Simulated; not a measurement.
# Li2ThN2: the cost of one run

Method: DFT, PBE, plane-wave PAW, default files, scalar-relativistic.

### 1 The starting structure

The structure is trigonal, space group P-3 (No. 147). The conventional cell has a = 6.398 Å, b = 6.398 Å, c = 5.547 Å, α = 90.00°, β = 90.00°, γ = 120.00°. Li (site symmetry 1) has 4 N at 2.00 to 2.31 Å as nearest neighbours. Th (site symmetry -3) has 6 N at 2.62 Å and 6 Li at 2.97 Å as nearest neighbours. Th (site symmetry 3) is surrounded by 6 N at 2.58 to 2.63 Å and 3 Li at 2.78 Å. N (site symmetry 1) is surrounded by 4 Li at 2.00 to 2.31 Å and 3 Th at 2.58 to 2.63 Å.

Coordinates:

```xyz
15
Lattice="6.3980 0.0000 0.0000 -3.1990 5.5408 0.0000 0.0000 0.0000 5.5470" Properties=species:S:1:pos:R:3 pbc="T T T"
Li    2.1433    0.1662    3.4946
Li    5.1824    1.7731    3.4946
Li    2.2713    3.6015    3.4946
Li    1.0557    5.3746    2.0524
Li   -1.9834    3.7678    2.0524
Li    0.9277    1.9393    2.0524
Th    0.0000    0.0000    0.0000
Th    0.0000    3.6939    0.1109
Th    3.1990    1.8469    5.4361
N     2.1433    0.0554    1.4977
N     5.2783    1.8285    1.4977
N     2.1753    3.6569    1.4977
N     1.0557    5.4854    4.0493
N    -2.0793    3.7124    4.0493
N     1.0237    1.8839    4.0493
```

### 2 Relaxing the atoms in the given cell

input.yaml

```yaml
crystal:
  lattice:
    - [6.397999769, 0.0, 0.0]
    - [-3.1989998845, 5.5408303334, 0.0]
    - [0.0, 0.0, 5.547]
  atoms:
    - { symbol: Li, position: [0.35, 0.03, 0.63] }
    - { symbol: Li, position: [0.97, 0.32, 0.63] }
    - { symbol: Li, position: [0.68, 0.65, 0.63] }
    - { symbol: Li, position: [0.65, 0.97, 0.37] }
    - { symbol: Li, position: [0.03, 0.68, 0.37] }
    - { symbol: Li, position: [0.32, 0.35, 0.37] }
    - { symbol: Th, position: [0.0, 0.0, 0.0] }
    - { symbol: Th, position: [0.3333333333, 0.6666666667, 0.02] }
    - { symbol: Th, position: [0.6666666667, 0.3333333333, 0.98] }
    - { symbol: "N", position: [0.34, 0.01, 0.27] }
    - { symbol: "N", position: [0.99, 0.33, 0.27] }
    - { symbol: "N", position: [0.67, 0.66, 0.27] }
    - { symbol: "N", position: [0.66, 0.99, 0.73] }
    - { symbol: "N", position: [0.01, 0.67, 0.73] }
    - { symbol: "N", position: [0.33, 0.34, 0.73] }
kpoints:
  mp_grid: { grid: [4, 4, 4] }
scf:
  occupations: { method: fermi_dirac, width: 0.02 }
hamiltonian:
  xc: pbe
  pseudopotentials: { kind: paw }
output:
  forces: true
  stress: true
  populations: true
  efg:
    quadrupole_moments_barn: { Li: -0.0401, "N": 0.02044 }
    contact_densities: true
  write_density: true
  write_potential: true
  elf: true
  volumetric_format: npy
relax:
  f_tol: 0.02
  max_steps: 60
```

On the command line:

```sh
dft run input.yaml --threads 1 --pin off --max-ram 3072MiB --backend cpu --events-out ev --progress --plain --runs-dir out
```

What time and memory should one allow on 1 thread of an x86-64 CPU, shared host?

About 56 s, with a peak of 0.67 GiB.
